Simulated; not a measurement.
# ZrTi5C6: properties of a relaxed candidate, part 2 of 3

The task, for ZrTi5C6: compute bands, density of states and charges, tighten the relaxation, compute its phonons and get its elastic tensor.

DFT PBE, scalar-relativistic, plane waves, PAW.

## (4) A stricter relaxation, on the response runs' mesh and smearing

Contents of input.yaml:

```yaml
crystal:
  lattice:
    - [3.1125762022, 0.0, 0.0]
    - [0.0, 4.4111147737, 0.0]
    - [0.0, 0.0, 9.3400197618]
  atoms:
    - { symbol: Zr, position: [0.0, 0.0, 0.0] }
    - { symbol: Ti, position: [0.0, 0.0, 0.6619589076] }
    - { symbol: Ti, position: [0.5, 0.5, 0.8273114916] }
    - { symbol: Ti, position: [0.5, 0.5, 0.1726885084] }
    - { symbol: Ti, position: [0.0, 0.0, 0.3380410924] }
    - { symbol: Ti, position: [0.5, 0.5, 0.5] }
    - { symbol: C, position: [0.0, 0.5, 0.6639434972] }
    - { symbol: C, position: [0.5, 0.0, 0.8223035053] }
    - { symbol: C, position: [0.0, 0.5, 0.0] }
    - { symbol: C, position: [0.5, 0.0, 0.1776964947] }
    - { symbol: C, position: [0.0, 0.5, 0.3360565028] }
    - { symbol: C, position: [0.5, 0.0, 0.5] }
basis:
  ecutwfc: 420
kpoints:
  mp_grid: { grid: [12, 8, 4] }
hamiltonian:
  xc: pbe
scf:
  occupations: { method: fermi_dirac, width: 0.15 }
output:
  forces: true
  stress: true
  eigenvalues: true
relax:
  adjacent_minimum: "off"
  f_tol: 0.001
  max_steps: 60
  cell: { stress_tol: 0.01 }
```

On the command line:

```
dft run input.yaml --threads 1 --pin off --max-ram 2560MiB --backend cpu --events-out ev --progress --plain --runs-dir out
```

The program printed:

```text
Warning: RAYON_NUM_THREADS=1 ignored (pool sized by the plan → 1); use --threads N
band count auto-derived: 62 (N_el = 96.0; filled up to band 48; 60 by the electrons, moments and atoms)
[... 10 set-up lines as earlier in the session ...]
Crystal: 12 atoms, lattice volume = 128.238 Å³
Basis set: ecut = 420 eV, 2503 PW (Γ), exchange–correlation on 48×60×128 points (8 copies of the dense FFT grid, shifted against one another)
Bands: 62, of which v1, the nominal top of the filled ones, is band 48 counted from 1 (47 counted from 0)
[... 2 set-up lines as earlier in the session ...]
k-points: 105 of 384
[... 10 set-up lines as earlier in the session ...]
SCF iter   1: F=—  HF=-18197.394119 eV  |F-HF|=—  |Δ(HF+E_count)|=         —  Δρ=4.23e-3  dr2=2.93e-2  ethr=1.77e-3  ⟨swp⟩=4.0  Hψ=23097  notcnv=0
preconditioner: auto → Kerker (q_TF=auto, 2.600 Å⁻¹)  [metal: Δε(μ)=0.016 eV  Ē_g=6.824 eV  σ=0.150 eV  W_gap=0.03  n_scr=42 (ndim 8)  ℏωp=22.7 eV  f_vac=0.000  D(μ)=1.95/eV (n_scr^D=10)]
SCF iter   2: F=—  HF=-18197.390056 eV  |F-HF|=—  |Δ(HF+E_count)|=   4.06e-3  Δρ=1.91e-3  dr2=6.97e-3  ethr=3.05e-5  ⟨swp⟩=2.0  Hψ=8053  notcnv=0
SCF iter   3: F=—  HF=-18197.389391 eV  |F-HF|=—  |Δ(HF+E_count)|=   6.65e-4  Δρ=4.99e-4  dr2=9.08e-4  ethr=7.26e-6  ⟨swp⟩=2.0  Hψ=7275  notcnv=0
SCF iter   4: F=—  HF=-18197.389312 eV  |F-HF|=—  |Δ(HF+E_count)|=   7.90e-5  Δρ=1.41e-4  dr2=1.11e-4  ethr=9.46e-7  ⟨swp⟩=2.0  Hψ=7700  notcnv=0
SCF iter   5: F=—  HF=-18197.389304 eV  |F-HF|=—  |Δ(HF+E_count)|=   8.18e-6  Δρ=3.73e-5  dr2=8.25e-6  ethr=1.15e-7  ⟨swp⟩=1.8  Hψ=6978  notcnv=0
SCF iter   6: F=—  HF=-18197.389357 eV  |F-HF|=—  |Δ(HF+E_count)|=   5.29e-5  Δρ=1.38e-5  dr2=6.90e-7  ethr=8.60e-9  ⟨swp⟩=2.4  Hψ=9946  notcnv=0
SCF iter   7: F=-18197.389357 eV  HF=-18197.389357 eV  |F-HF|=5.70e-9  |Δ(HF+E_count)|=   5.01e-8  Δρ=3.37e-6  dr2=1.72e-8  ethr=1.04e-10  ⟨swp⟩=5.2  Hψ=20656  notcnv=0
SCF 1 converged in 7 iterations: F = -18197.389357 eV  dr2 = 1.72e-8
relax step   1: F+E_penalty+E_count = -18197.38935659 eV  Δ(F+E_penalty+E_count) = +0.000e0 eV  max|allowed force component| = 1.174e-2 eV/Å  Δτ_max = 0.0000 Å  P = +0.076 GPa  Ω = 128.238 Å³  (7 SCF iters, dr2 threshold 1.00e-7 eV, accepted)
Crystal: 12 atoms, lattice volume = 128.283 Å³
Initial density: handed on by an earlier stage of this run
Initial wavefunctions: those handed on with the density
iter 1 solved again at ethr=8.18e-8 eV; its pass at ethr=3.10e-3 eV (dr2=7.85e-5 eV) is discarded
SCF iter   1: F=—  HF=-18197.389256 eV  |F-HF|=—  |Δ(HF+E_count)|=         —  Δρ=1.58e-4  dr2=7.16e-5  ethr=8.18e-8  ⟨swp⟩=1.9  Hψ=23850  notcnv=0
preconditioner: auto → Kerker (q_TF=auto, 2.600 Å⁻¹)  [metal: Δε(μ)=0.021 eV  Ē_g=6.846 eV  σ=0.150 eV  W_gap=0.04  n_scr=42 (ndim 8)  ℏωp=22.7 eV  f_vac=0.000  D(μ)=1.94/eV (n_scr^D=10)]
SCF iter   2: F=—  HF=-18197.389313 eV  |F-HF|=—  |Δ(HF+E_count)|=   5.70e-5  Δρ=7.35e-5  dr2=2.13e-5  ethr=7.46e-8  ⟨swp⟩=1.4  Hψ=6557  notcnv=0
SCF iter   3: F=—  HF=-18197.389302 eV  |F-HF|=—  |Δ(HF+E_count)|=   1.06e-5  Δρ=1.36e-5  dr2=1.55e-6  ethr=2.21e-8  ⟨swp⟩=2.0  Hψ=7570  notcnv=0
SCF iter   4: F=—  HF=-18197.389302 eV  |F-HF|=—  |Δ(HF+E_count)|=   1.76e-7  Δρ=4.24e-6  dr2=9.92e-8  ethr=1.61e-9  ⟨swp⟩=2.0  Hψ=7362  notcnv=0
iter 5 did not close the SCF: its close was put off for the readings that it lacked (scf_convergence_deferred on its scf_iter line)
SCF iter   5: F=-18197.389302 eV  HF=-18197.389302 eV  |F-HF|=8.41e-9  |Δ(HF+E_count)|=   1.31e-8  Δρ=1.50e-6  dr2=1.02e-8  ethr=1.03e-10  ⟨swp⟩=2.0  Hψ=7876  notcnv=0
SCF iter   6: F=-18197.389302 eV  HF=-18197.389302 eV  |F-HF|=2.87e-10  |Δ(HF+E_count)|=   1.03e-9  Δρ=3.84e-7  dr2=4.16e-10  ethr=1.07e-11  ⟨swp⟩=2.1  Hψ=19488  notcnv=0
SCF 2 converged in 6 iterations: F = -18197.389302 eV  dr2 = 4.16e-10
relax step   2: F+E_penalty+E_count = -18197.38930227 eV  Δ(F+E_penalty+E_count) = +5.431e-5 eV  max|allowed force component| = 6.766e-3 eV/Å  Δτ_max = 0.0010 Å  P = -0.015 GPa  Ω = 128.283 Å³  energy of the carried Pulay correction = -7.085e-5 eV  (6 SCF iters, dr2 threshold 2.25e-8 eV, accepted)
Crystal: 12 atoms, lattice volume = 128.275 Å³
iter 1 solved again at ethr=9.46e-9 eV; its pass at ethr=3.10e-3 eV (dr2=9.08e-6 eV) is discarded
SCF iter   1: F=—  HF=-18197.389266 eV  |F-HF|=—  |Δ(HF+E_count)|=         —  Δρ=5.18e-5  dr2=8.47e-6  ethr=9.46e-9  ⟨swp⟩=2.3  Hψ=26311  notcnv=0
preconditioner: auto → Kerker (q_TF=auto, 2.600 Å⁻¹)  [metal: Δε(μ)=0.021 eV  Ē_g=6.847 eV  σ=0.150 eV  W_gap=0.03  n_scr=42 (ndim 8)  ℏωp=22.7 eV  f_vac=0.000  D(μ)=1.93/eV (n_scr^D=10)]
SCF iter   2: F=—  HF=-18197.389321 eV  |F-HF|=—  |Δ(HF+E_count)|=   5.57e-5  Δρ=2.50e-5  dr2=2.81e-6  ethr=8.82e-9  ⟨swp⟩=2.2  Hψ=8335  notcnv=0
SCF iter   3: F=—  HF=-18197.389321 eV  |F-HF|=—  |Δ(HF+E_count)|=   3.23e-7  Δρ=4.97e-6  dr2=2.22e-7  ethr=2.93e-9  ⟨swp⟩=2.0  Hψ=7358  notcnv=0
SCF iter   4: F=—  HF=-18197.389321 eV  |F-HF|=—  |Δ(HF+E_count)|=   2.51e-8  Δρ=1.61e-6  dr2=2.03e-8  ethr=2.31e-10  ⟨swp⟩=1.9  Hψ=7294  notcnv=0
iter 5 did not close the SCF: its close was put off for the readings that it lacked (scf_convergence_deferred on its scf_iter line)
SCF iter   5: F=-18197.389321 eV  HF=-18197.389321 eV  |F-HF|=1.63e-9  |Δ(HF+E_count)|=   2.55e-9  Δρ=6.94e-7  dr2=2.03e-9  ethr=2.11e-11  ⟨swp⟩=2.0  Hψ=7722  notcnv=0
SCF iter   6: F=-18197.389321 eV  HF=-18197.389321 eV  |F-HF|=5.82e-11  |Δ(HF+E_count)|=  2.22e-10  Δρ=1.77e-7  dr2=8.29e-11  ethr=2.11e-12  ⟨swp⟩=2.0  Hψ=18767  notcnv=0
SCF 3 converged in 6 iterations: F = -18197.389321 eV  dr2 = 8.29e-11
relax step   3: F+E_penalty+E_count = -18197.38932111 eV  Δ(F+E_penalty+E_count) = -1.884e-5 eV  max|allowed force component| = 9.753e-4 eV/Å  Δτ_max = 0.0003 Å  P = +0.001 GPa  Ω = 128.275 Å³  energy of the carried Pulay correction = -5.878e-5 eV  (6 SCF iters, dr2 threshold 6.51e-9 eV, accepted)
Crystal: 12 atoms, lattice volume = 128.274 Å³
iter 1 solved again at ethr=1.07e-9 eV; its pass at ethr=3.10e-3 eV (dr2=1.03e-6 eV) is discarded
SCF iter   1: F=—  HF=-18197.389266 eV  |F-HF|=—  |Δ(HF+E_count)|=         —  Δρ=1.51e-5  dr2=9.92e-7  ethr=1.07e-9  ⟨swp⟩=2.1  Hψ=28307  notcnv=0
SCF iter   2: F=—  HF=-18197.389324 eV  |F-HF|=—  |Δ(HF+E_count)|=   5.74e-5  Δρ=8.05e-6  dr2=4.24e-7  ethr=1.03e-9  ⟨swp⟩=2.0  Hψ=11046  notcnv=0
SCF iter   3: F=—  HF=-18197.389324 eV  |F-HF|=—  |Δ(HF+E_count)|=   3.72e-8  Δρ=3.04e-6  dr2=3.44e-8  ethr=4.42e-10  ⟨swp⟩=1.9  Hψ=6946  notcnv=0
SCF iter   4: F=—  HF=-18197.389324 eV  |F-HF|=—  |Δ(HF+E_count)|=   3.11e-9  Δρ=1.37e-6  dr2=7.12e-9  ethr=3.58e-11  ⟨swp⟩=2.0  Hψ=7485  notcnv=0
SCF iter   5: F=—  HF=-18197.389324 eV  |F-HF|=—  |Δ(HF+E_count)|=  1.64e-10  Δρ=4.39e-7  dr2=4.66e-10  ethr=7.41e-12  ⟨swp⟩=2.0  Hψ=7238  notcnv=0
SCF iter   6: F=-18197.389324 eV  HF=-18197.389324 eV  |F-HF|=1.46e-11  |Δ(HF+E_count)|=  6.18e-11  Δρ=1.27e-7  dr2=1.88e-11  ethr=1.00e-12  ⟨swp⟩=4.0  Hψ=18375  notcnv=0
SCF 4 converged in 6 iterations: F = -18197.389324 eV  dr2 = 1.88e-11
relax step   4: F+E_penalty+E_count = -18197.38932383 eV  Δ(F+E_penalty+E_count) = -2.714e-6 eV  max|allowed force component| = 4.587e-4 eV/Å  Δτ_max = 0.0001 Å  P = +0.004 GPa  Ω = 128.274 Å³  energy of the carried Pulay correction = -5.626e-5 eV  (6 SCF iters, dr2 threshold 2.92e-10 eV, accepted)
Initial wavefunctions: pseudopotential atomic-orbital guess (no wavefunctions were taken with the density)
iter 1 solved again at ethr=1.51e-8 eV; its pass at ethr=3.10e-3 eV (dr2=1.45e-5 eV) is discarded
SCF iter   1: F=—  HF=-18197.389332 eV  |F-HF|=—  |Δ(HF+E_count)|=         —  Δρ=4.78e-6  dr2=1.20e-8  ethr=1.51e-8  ⟨swp⟩=3.7  Hψ=41962  notcnv=0
SCF iter   2: F=—  HF=-18197.389388 eV  |F-HF|=—  |Δ(HF+E_count)|=   5.63e-5  Δρ=2.13e-6  dr2=2.94e-9  ethr=1.25e-11  ⟨swp⟩=3.0  Hψ=14081  notcnv=0
SCF iter   3: F=—  HF=-18197.389388 eV  |F-HF|=—  |Δ(HF+E_count)|=  7.24e-10  Δρ=1.43e-6  dr2=1.04e-9  ethr=3.06e-12  ⟨swp⟩=1.1  Hψ=6523  notcnv=0
SCF iter   4: F=—  HF=-18197.389388 eV  |F-HF|=—  |Δ(HF+E_count)|=  8.48e-10  Δρ=2.26e-7  dr2=3.67e-11  ethr=1.09e-12  ⟨swp⟩=2.0  Hψ=8735  notcnv=0
iter 5 did not close the SCF: its close was put off for the readings that it lacked (scf_convergence_deferred on its scf_iter line)
SCF iter   5: F=-18197.389388 eV  HF=-18197.389388 eV  |F-HF|=7.28e-12  |Δ(HF+E_count)|=  1.46e-11  Δρ=5.03e-8  dr2=2.31e-12  ethr=1.00e-12  ⟨swp⟩=1.0  Hψ=6510  notcnv=0
iter 6 did not close the SCF: its close was put off for the readings that it lacked (scf_convergence_deferred on its scf_iter line)
SCF iter   6: F=-18197.389388 eV  HF=-18197.389388 eV  |F-HF|=0.00e0  |Δ(HF+E_count)|=    0.00e0  Δρ=2.44e-8  dr2=1.16e-12  ethr=1.00e-12  ⟨swp⟩=1.0  Hψ=6510  notcnv=0
iter 7 did not close the SCF: its close was put off for the readings that it lacked (scf_convergence_deferred on its scf_iter line)
SCF iter   7: F=-18197.389388 eV  HF=-18197.389388 eV  |F-HF|=3.64e-12  |Δ(HF+E_count)|=    0.00e0  Δρ=6.36e-9  dr2=1.18e-13  ethr=1.00e-12  ⟨swp⟩=1.0  Hψ=6510  notcnv=0
iter 8 did not close the SCF: its close was put off for the readings that it lacked (scf_convergence_deferred on its scf_iter line)
SCF iter   8: F=-18197.389388 eV  HF=-18197.389388 eV  |F-HF|=7.28e-12  |Δ(HF+E_count)|=    0.00e0  Δρ=7.43e-9  dr2=1.13e-13  ethr=1.00e-12  ⟨swp⟩=1.0  Hψ=6510  notcnv=0
SCF iter   9: F=-18197.389388 eV  HF=-18197.389388 eV  |F-HF|=0.00e0  |Δ(HF+E_count)|=  3.64e-12  Δρ=3.06e-9  dr2=1.17e-14  ethr=1.00e-12  ⟨swp⟩=2.9  Hψ=18059  notcnv=0
SCF 5 converged in 9 iterations: F = -18197.389388 eV  dr2 = 1.17e-14
relax step   5: F+E_penalty+E_count = -18197.38938834 eV  Δ(F+E_penalty+E_count) = -6.452e-5 eV  max|allowed force component| = 4.641e-4 eV/Å  Δτ_max = 0.0000 Å  P = +0.005 GPa  Ω = 128.274 Å³  stress off target by 8.61e-3 GPa  SCF on the basis re-selected at this cell (its energy is not comparable with the rows above)  (9 SCF iters)
basis re-selected at this cell: Δ(F+E_penalty+E_count) = -6.452e-5 eV, ΔP = +0.001 GPa vs the last step (what re-selecting the basis moved, of the pressure what is left beyond the Pulay correction that the steps carried, after the strain that the cell walked since its last selection, with what the two solves' SCF thresholds leave and, on support functions, any second-order correction that the steps lacked; it is no measure of the basis error at this ecutwfc). This SCF's stress stands 8.61e-3 GPa from its target on what of the cell is left free (relax.cell.stress_tol is 1.00e-2 GPa) and its largest allowed force component is 4.64e-4 eV/Å (relax.f_tol is 1.00e-3 eV/Å): within both
SCF converged after 9 iterations
Free energy (F): -18197.389388 eV
Harris-Foulkes:  -18197.389388 eV  (|F-HF|=0.00e0)
Internal energy: -18197.238131 eV  (E = F + TS)
E sigma→0 (E₀):  -18197.313760 eV
Entropy (-TS):   -0.151257 eV (-12.605 meV/atom)
Fermi energy:    14.626115 eV
--- Per-component energies (eV) ---
  E_band       = -612.217528
  E_kinetic    = 2232.743664
  E_local      = -4548.578463  (includes V_loc(G=0)·N_el)
  E_nonlocal   = 264.566890
  E_hartree    = 1786.228947
  E_xc         = -948.078433
  E_vxc        = -1172.649444  (∫ρ·V_xc dr)
  E_paw        = -8777.743604  (= ΣΔE_a)
  E_vpaw       = -960.758640  (= ΣTr[D̂ρ^β])
  E_aug_tail   = 0.000571  (compensation charges beyond the density's cutoff)
  E_ewald      = -8206.377703
  E_smearing   = -0.151257  (= −TS)
  E_closure    = 0.000000  (closes the sum)
  Σ components = -18197.389388   (vs F -18197.389388, Δ=0.00e0)
--- Forces (eV/Å), atoms counted from 1 ---
  atom   1  Zr     0.00000000     0.00000000     0.00000000
  atom   2  Ti    -0.00000000     0.00000000    -0.00034351
  atom   3  Ti     0.00000000     0.00000000    -0.00011790
  atom   4  Ti    -0.00000000     0.00000000     0.00011790
  atom   5  Ti     0.00000000     0.00000000     0.00034351
  atom   6  Ti     0.00000000    -0.00000000     0.00000000
  atom   7  C      0.00000000     0.00000000    -0.00009027
  atom   8  C     -0.00000000     0.00000000    -0.00046407
  atom   9  C     -0.00000000    -0.00000000     0.00000000
  atom  10  C      0.00000000     0.00000000     0.00046407
  atom  11  C     -0.00000000     0.00000000     0.00009027
  atom  12  C     -0.00000000     0.00000000     0.00000000
  max |Σ_I F_I| component: 2.71e-20 eV/Å
--- Stress (GPa, compression-positive) ---
        0.001902      -0.000000      -0.000000
       -0.000000       0.004330       0.000000
       -0.000000       0.000000       0.008610
  P = ⅓ Tr σ = 0.0049 GPa (0.049 kbar)
--- Band table (eV; the first three rows and the last of 105) ---
  k-point 0: bands = ["-42.0215", "-42.0105", "-41.9755", "-41.8932", "-41.8899", "-32.9856", "-18.4158", "-18.3579", "-18.3575", "-18.3380", "-18.2702", "-18.2551", "-18.2107", "-18.2103", "-18.1863", "-18.1461", "-18.1330", "-18.0838", "-18.0691", "-18.0476", "-18.0397", "-11.2899", "-11.2672", "-10.8155", "2.4550", "3.9064", "3.9376", "4.4991", "5.1570", "5.4906", "10.5330", "10.5921", "11.2045", "11.2666", "11.6988", "11.7208", "12.0107", "12.3734", "12.3782", "12.6642", "12.7050", "12.9051", "13.0029", "13.1624", "14.5987", "14.6034", "15.3286", "15.3371", "15.3613", "15.9623", "16.1056", "16.1111", "16.1389", "16.2190", "16.3460", "16.4200", "16.6932", "16.9649", "17.0359", "17.3373", "17.6242", "17.6879"]
  k-point 1: bands = ["-42.0201", "-42.0124", "-41.9750", "-41.8931", "-41.8900", "-32.9856", "-18.4144", "-18.3915", "-18.3425", "-18.3188", "-18.2661", "-18.2515", "-18.2163", "-18.2078", "-18.1904", "-18.1442", "-18.1347", "-18.0869", "-18.0686", "-18.0480", "-18.0396", "-11.2900", "-11.2672", "-10.8155", "2.5579", "3.3532", "4.3927", "4.6851", "5.0216", "5.4554", "10.1770", "10.8455", "11.1515", "11.2686", "11.3727", "11.9411", "12.0992", "12.2442", "12.6546", "12.6959", "12.7653", "12.9430", "13.2501", "13.6112", "14.2598", "14.7907", "14.8782", "14.9451", "15.1047", "15.3686", "15.7846", "15.8944", "16.0628", "16.4317", "16.4969", "16.6935", "16.9803", "17.1996", "17.4028", "17.4708", "17.4911", "17.8021"]
  k-point 2: bands = ["-42.0169", "-42.0160", "-41.9746", "-41.8931", "-41.8901", "-32.9856", "-18.4129", "-18.4044", "-18.3466", "-18.3018", "-18.2623", "-18.2351", "-18.2336", "-18.2033", "-18.1964", "-18.1426", "-18.1364", "-18.0900", "-18.0680", "-18.0483", "-18.0394", "-11.2902", "-11.2672", "-10.8155", "2.7900", "2.9556", "4.5343", "4.8685", "5.0660", "5.2699", "10.2414", "10.3292", "11.1278", "11.4740", "11.8402", "11.9807", "11.9943", "12.1285", "12.1347", "12.5501", "13.4983", "13.6279", "13.7947", "13.8756", "14.0516", "14.1588", "14.2051", "14.3362", "15.1910", "15.4345", "15.5148", "15.6441", "15.9938", "16.4038", "16.6260", "16.9798", "17.0347", "17.0562", "17.4195", "17.6477", "17.8488", "17.8769"]
  k-point 104: bands = ["-41.9938", "-41.9893", "-41.9475", "-41.8871", "-41.8732", "-32.9099", "-18.4765", "-18.4470", "-18.4399", "-18.3688", "-18.3651", "-18.3610", "-18.2476", "-18.2311", "-18.2310", "-18.1843", "-18.1698", "-18.1474", "-18.1142", "-18.0970", "-18.0890", "-11.6109", "-11.2221", "-11.1327", "4.9277", "5.2312", "5.4446", "5.5231", "5.8430", "5.9293", "9.1493", "9.3416", "9.4413", "9.5775", "11.3387", "11.4101", "11.4390", "11.5948", "11.6872", "11.6993", "11.8494", "11.8523", "11.9496", "12.0042", "12.0700", "12.0894", "12.1005", "12.3591", "17.1297", "17.1912", "17.1983", "17.2073", "17.2226", "17.2339", "17.3303", "17.3514", "17.3689", "17.5463", "17.7736", "17.9275", "18.1988", "18.2834"]
--- Relaxed structure (4 steps of the walk, 4 accepted, 1 SCFs on fresh bases) ---
  F+E_penalty+E_count = -18197.38938834 eV   max|allowed force component| = 4.641e-4 eV/Å   (the final SCF, on the basis selected at the relaxed cell)
  cell:  # Å, volume = 128.2737 Å³
    - [3.113066767068909, 1.4264930165039482e-33, -2.9915262607257636e-20]
    - [2.0216129697428432e-33, 4.411586256293954, 3.622056786680669e-33]
    - [-8.97678083298759e-20, 7.669281735234225e-33, 9.340164819162965]
  atoms:
    - { symbol: Zr, position: [-1.6478548157190928e-36, 4.652377745975532e-38, -6.272625434695195e-22] }
    - { symbol: Ti, position: [7.562690989999027e-21, -5.9227322517442385e-36, 0.661913506296808] }
    - { symbol: Ti, position: [0.5, 0.5, 0.8273405059200062] }
    - { symbol: Ti, position: [0.5, 0.5, 0.17265949407999392] }
    - { symbol: Ti, position: [-7.562690989999029e-21, 5.589404376006234e-36, 0.338086493703192] }
    - { symbol: Ti, position: [0.5, 0.5, 0.5] }
    - { symbol: C, position: [-2.364082872143846e-21, 0.5, 0.6639576895613422] }
    - { symbol: C, position: [0.5, -1.223308862547397e-35, 0.8222350279498021] }
    - { symbol: C, position: [2.8576244703459643e-37, 0.5, -6.272625434695195e-22] }
    - { symbol: C, position: [0.5, 1.2326136180393606e-35, 0.177764972050198] }
    - { symbol: C, position: [2.3640828721438445e-21, 0.5, 0.3360423104386579] }
    - { symbol: C, position: [0.5, 4.785620068050888e-38, 0.5] }
```

Wall time 6 min (1 thread of AMD EPYC (Zen 3), shared host); peak memory 0.88 GiB.

Step by step:

| step | energy from step 1 (eV/cell) | largest force component (eV/Å) | pressure (GPa) | volume (Å³) |
| --- | --- | --- | --- | --- |
| 1 | 0.0000 | 0.0117 | 0.08 | 128.24 |
| 2 | 0.0001 | 0.0068 | -0.01 | 128.28 |
| 3 | 0.0000 | 0.0010 | 0.00 | 128.28 |
| 4 | 0.0000 | 0.0005 | 0.00 | 128.27 |
| 5 | 0.0000 | 0.0005 | 0.00 | 128.27 |

Step 1 is the start. Step 5 repeats the geometry before it on a plane-wave basis chosen anew for that cell, so its energy need not be comparable with the rows above.

|  | before | after | change |
| --- | --- | --- | --- |
| a (Å) | 3.113 | 3.113 | 0.0 % |
| b (Å) | 4.411 | 4.412 | 0.0 % |
| c (Å) | 9.340 | 9.340 | 0.0 % |
| volume (Å³/atom) | 10.69 | 10.69 | 0.0 % |
| shortest distance (Å) | 2.160 | 2.160 | 0.0 % |
| space group (0.01 Å) | Pmmm | Pmmm | same |

The run keeps the 8 symmetry operations of the start, so it could not have lowered the symmetry.

## (5) Changed: xc rpbe

Contents of input.yaml:

```yaml
crystal:
  lattice:
    - [3.1130667671, 0.0, 0.0]
    - [0.0, 4.4115862563, 0.0]
    - [0.0, 0.0, 9.3401648192]
  atoms:
    - { symbol: Zr, position: [0.0, 0.0, 0.0] }
    - { symbol: Ti, position: [0.0, 0.0, 0.6619135063] }
    - { symbol: Ti, position: [0.5, 0.5, 0.8273405059] }
    - { symbol: Ti, position: [0.5, 0.5, 0.1726594941] }
    - { symbol: Ti, position: [0.0, 0.0, 0.3380864937] }
    - { symbol: Ti, position: [0.5, 0.5, 0.5] }
    - { symbol: C, position: [0.0, 0.5, 0.6639576896] }
    - { symbol: C, position: [0.5, 0.0, 0.8222350279] }
    - { symbol: C, position: [0.0, 0.5, 0.0] }
    - { symbol: C, position: [0.5, 0.0, 0.1777649721] }
    - { symbol: C, position: [0.0, 0.5, 0.3360423104] }
    - { symbol: C, position: [0.5, 0.0, 0.5] }
basis:
  ecutwfc: 420
kpoints:
  mp_grid: { grid: [12, 8, 4] }
hamiltonian:
  xc: rpbe
scf:
  occupations: { method: fermi_dirac, width: 0.15 }
output:
  forces: true
  eigenvalues: true
  stress: true
```

On the command line:

```
dft run input.yaml --threads 1 --pin off --max-ram 2560MiB --backend cpu --events-out ev --progress --plain --runs-dir out
```

The program printed, cut to the lines that bear on the results:

```text
Warning: RAYON_NUM_THREADS=1 ignored (pool sized by the plan → 1); use --threads N
band count auto-derived: 62 (N_el = 96.0; filled up to band 48; 60 by the electrons, moments and atoms)
[...]
[... 3 set-up lines as earlier in the session ...]
[...]
  atom   5  Ti     0.00000000     0.00000000    -0.00191982
  atom   6  Ti     0.00000000     0.00000000     0.00000000
  atom   7  C      0.00000000     0.00000000     0.00130394
  atom   8  C      0.00000000     0.00000000     0.01645638
[...]
--- Stress (GPa, compression-positive) ---
        4.288173       0.000000       0.000000
        0.000000       4.269698       0.000000
        0.000000       0.000000       4.292758
  P = ⅓ Tr σ = 4.2835 GPa (42.835 kbar)
--- Band table (eV; the first three rows and the last of 105) ---
[...]
```

It took 61 s on 1 thread of AMD EPYC (Zen 3), shared host; peak memory 0.84 GiB.

| run | ending | energy change | pressure (GPa) | gap (eV) | force (eV/Å) | cycles | time |
| --- | --- | --- | --- | --- | --- | --- | --- |
| step 4 | converged | - | 0.0 | 0.00 | 0.00 | 34 | 6 min |
| variant | converged | not comparable | 4.3 | 0.00 | 0.02 | 7 | 61 s |

After a change of functional the difference of the totals has no physical meaning; the pressure goes from 0.0 to 4.3 GPa. At this fixed cell a higher pressure means that this functional prefers a larger volume than the reference.

(Part 2 of 3 ends here.)
